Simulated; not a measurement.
# GaPNH (singlet): one geometry, many settings, part 2 of 2

Gaussian basis; the settings change from run to run. The steps go on from the part before.

## (6) CISD/cc-pVDZ

Contents of in.yaml:

```yaml
crystal:
  periodic: [false, false, false]
  atoms:
    - {symbol: Ga, position_ang: [0.000001, -0.379916, 1.053510]}
    - {symbol: N, position_ang: [-0.000047, -0.190704, -0.757137]}
    - {symbol: P, position_ang: [0.000010, -0.326191, -2.280879]}
    - {symbol: H, position_ang: [0.000037, 0.896811, 1.984506]}
basis:
  gaussian: {orbitals: cc-pVDZ, point_charges: [{charge: -1.00, position_ang: [3.486, 0.610, 0.889]}]}
hamiltonian: {pseudopotentials: {relativity: none}}
correlation: {active_space: {ras: {orbitals: [12, 0, 37], electrons: 24, max_holes: 2, max_particles: 2}, fixed_orbitals: true}}
```

Command:

```console
> dft run in.yaml --threads 1 --pin off --events-out ev --progress --plain --max-ram 2393MiB
```

What it wrote:

```text
Functional definition: HF
  name "HF"
  cite "Fock, Z. Phys. 61, 126 (1930) doi:10.1007/BF01340294"
  parent pbe
  exchange = exact_x
  correlation = 0
694 factors; integrals over basis functions are off by at most 9.5e-4 eV
mean field evaluation 1: about -63098.4345 eV, gradient 2.6e1 eV
mean field evaluation 2: about -63098.4446 eV, gradient 2.6e1 eV
mean field evaluation 4: about -63100.3432 eV, gradient 2.8e0 eV
mean field evaluation 8: about -63100.4051 eV, gradient 2.4e-1 eV
mean field evaluation 16: about -63100.4060 eV, gradient 1.7e-1 eV
mean field evaluation 32: about -63086.1317 eV, gradient 1.4e1 eV
mean field -63100.40659233 eV, -2318.8971712763 hartree, gradient 2.5e-6 eV, S^2 0.000000; 6 other end points of the search recorded, 0 dependent functions left out
reference -63100.40659233 eV, -2318.8971712763 hartree; 27, 27 occupied and 37, 37 virtual orbitals, 694 factors
state -63109.70773638 eV, -2319.2389820155 hartree
Total energy: -63109.70773638 eV, -2319.2389820155 hartree
```

Wall time 14 s (1 thread of Arm Neoverse V2, shared host).

From the report: 285,937 determinants.

## (7) CCSD on UHF/6-31G*

Contents of in.yaml:

```yaml
crystal:
  periodic: [false, false, false]
  atoms:
    - {symbol: Ga, position_ang: [0.000001, -0.379916, 1.053510]}
    - {symbol: N, position_ang: [-0.000047, -0.190704, -0.757137]}
    - {symbol: P, position_ang: [0.000010, -0.326191, -2.280879]}
    - {symbol: H, position_ang: [0.000037, 0.896811, 1.984506]}
basis:
  gaussian: {orbitals: "6-31G*", fitting: {mean_field: def2-universal-jkfit}}
magnetization: {spin_polarized: true, initial_magnetization: 0}
correlation: {method: ccsd, electrons: outside_noble_gas}
output: {forces: true}
```

Launched as before.

What it wrote:

```text
Functional definition: HF
  name "HF"
  cite "Fock, Z. Phys. 61, 126 (1930) doi:10.1007/BF01340294"
  parent pbe
  exchange = exact_x
  correlation = 0
489 factors; integrals over basis functions are off by at most 8.9e-2 eV
mean field evaluation 1: about -63089.9502 eV, gradient 2.3e1 eV
mean field evaluation 2: about -63089.6864 eV, gradient 2.5e1 eV
mean field evaluation 4: about -63092.6898 eV, gradient 7.9e-1 eV
mean field evaluation 8: about -63092.7078 eV, gradient 3.0e-6 eV
mean field evaluation 16: about -63093.8863 eV, gradient 1.5e-1 eV
mean field evaluation 32: about -63093.8736 eV, gradient 1.5e0 eV
mean field evaluation 64: about -63093.8868 eV, gradient 8.6e-5 eV
mean field evaluation 96: about -63093.9967 eV, gradient 1.2e-1 eV
mean field evaluation 128: about -63093.8868 eV, gradient 4.0e-3 eV
mean field evaluation 160: about -63092.6695 eV, gradient 1.7e0 eV
mean field evaluation 192: about -63090.6300 eV, gradient 3.2e-1 eV
mean field evaluation 224: about -63093.9591 eV, gradient 9.4e-3 eV
mean field evaluation 256: about -63093.9607 eV, gradient 5.3e-2 eV
mean field evaluation 288: about -63092.8580 eV, gradient 6.6e0 eV
mean field evaluation 320: about -63093.9591 eV, gradient 2.0e-2 eV
mean field evaluation 352: about -63093.9593 eV, gradient 4.2e-2 eV
mean field evaluation 384: about -63089.4074 eV, gradient 4.4e-1 eV
mean field evaluation 416: about -63091.3880 eV, gradient 5.8e-3 eV
mean field evaluation 448: about -63091.9989 eV, gradient 5.6e-1 eV
mean field evaluation 480: about -63090.7876 eV, gradient 6.4e0 eV
mean field evaluation 512: about -63091.8750 eV, gradient 1.7e0 eV
mean field -63093.99692580 eV, -2318.6616203758 hartree, gradient 2.6e-7 eV, S^2 1.141201; 17 other end points of the search recorded, 0 dependent functions left out
determinant -63093.99692580 eV, -2318.6616203758 hartree, with singles and doubles -63102.69366654 eV, -2318.9812197033 hartree
determinant -63093.88678400 eV, -2318.6575727395 hartree, with singles and doubles -63102.65221912 eV, -2318.9796965388 hartree
determinant -63092.70781583 eV, -2318.6142464584 hartree, with singles and doubles -63102.62696793 eV, -2318.9787685747 hartree
determinant -63091.38803906 eV, -2318.5657455567 hartree, with singles and doubles -63100.44112834 eV, -2318.8984404512 hartree
determinant -63090.80381985 eV, -2318.5442758967 hartree, with singles and doubles -63098.10205150 eV, -2318.8124809628 hartree
determinant -63090.62890601 eV, -2318.5378479315 hartree, with singles and doubles -63100.51698529 eV, -2318.9012281430 hartree
determinant -63093.99692580 eV, -2318.6616203758 hartree, with singles and doubles -63102.69923208 eV, -2318.9814242333 hartree
determinant -63093.88678400 eV, -2318.6575727395 hartree, with singles and doubles -63102.68123501 eV, -2318.9807628530 hartree
determinant -63092.70781583 eV, -2318.6142464584 hartree, with singles and doubles -63102.62521630 eV, -2318.9787042033 hartree
20 core orbitals not correlated: weight in the atoms' cores, before any rotation towards them, 0.885 or more for the frozen orbitals, at most 0.115 for the correlated occupied ones
reference -63093.99692580 eV, -2318.6616203758 hartree; 7, 7 occupied and 44, 44 virtual orbitals, 489 factors
second order -7.87903425 eV of doubles, -0.00000000 eV of singles
cycle   1  -8.70230480 eV  change    1.5e-6 eV  update   3.3e-6
cycle   2  -8.70230273 eV  change    2.1e-6 eV  update   2.4e-6
cycle   3  -8.70230254 eV  change    1.9e-7 eV  update   1.6e-6
cycle   4  -8.70230367 eV  change   -1.1e-6 eV  update   1.3e-6
cycle   5  -8.70230364 eV  change    2.6e-8 eV  update   1.2e-6
cycle   1  -8.70230333 eV  update   1.1e-6
cycle   2  -8.70230333 eV  change    1.3e-9 eV  update   1.1e-6
cycle   3  -8.70230326 eV  change    6.9e-8 eV  update   1.1e-6
cycle   4  -8.70230333 eV  change   -7.3e-8 eV  update   1.0e-6
cycle   5  -8.70230347 eV  change   -1.4e-7 eV  update   8.5e-7
cycle   6  -8.70230331 eV  change    1.6e-7 eV  update   6.1e-7
cycle   7  -8.70230338 eV  change   -6.6e-8 eV  update   3.8e-7
cycle   8  -8.70230339 eV  change   -1.6e-8 eV  update   2.4e-7
cycle   9  -8.70230343 eV  change   -4.4e-8 eV  update   1.7e-7
cycle  10  -8.70230348 eV  change   -4.4e-8 eV  update   1.0e-7
cycle  11  -8.70230341 eV  change    6.7e-8 eV  update   4.9e-8
the calculation of the forces begins
Total energy: -63102.69922921 eV, -2318.9814241276 hartree
Atom 0 at     0.000001    -0.379916     1.053510 Å, force     0.000061    -0.460215     0.618543 eV/Å
Atom 1 at    -0.000047    -0.190704    -0.757137 Å, force    -0.000239     0.089658     0.103572 eV/Å
Atom 2 at     0.000010    -0.326191    -2.280879 Å, force     0.000142    -0.004762    -0.903764 eV/Å
Atom 3 at     0.000037     0.896811     1.984506 Å, force     0.000037     0.375319     0.181649 eV/Å
Dipole moment:     0.000022    -0.038287     0.008273 e Å
```

Wall time 62 s (1 thread of Arm Neoverse V2, shared host).

From the report: ⟨S²⟩ of the determinant 1.141 (pure singlet: 0.00); correlation -8.7023 eV; T1 0.048; largest double amplitude 0.08. The determinant is far from a pure spin state, so its energy mixes those of several spin states (harmless only where they are near-degenerate, as at dissociation).

## (8) The runs in one table

 † marks a result that the program doubts.

```tsv
level	correlated	functions	energy (eV)	time
CCSD on RHF/def2-SVP	outside noble gas	69	-63100.1206	2.6 s
BCCD/6-31G (on PBE0 orbitals) †	all	53	-63102.1333	6 s
CISD/cc-pVDZ	outside noble gas	64	-63108.6015	4.5 s
CCSD on RHF/cc-pVDZ (relativity set) †	valence	64	-63540.5456	21 s
CISD/cc-pVDZ (beside a point charge)	valence	64	-63109.7077	14 s
CCSD on UHF/6-31G*	outside noble gas	71	-63102.6992	62 s
```

## (9) What came out

This closing draws on all 2 parts.

```
quantity                        value
    runs                            6
quickest  CCSD on RHF/def2-SVP, 2.6 s
 slowest     CCSD on UHF/6-31G*, 62 s
```

What this shows: Total energies in different bases, with other cores or another treatment of relativity can't be set against each other. CCSD on UHF/6-31G* took 24 times as long as CCSD on RHF/def2-SVP; the jobs differ in more than the method.
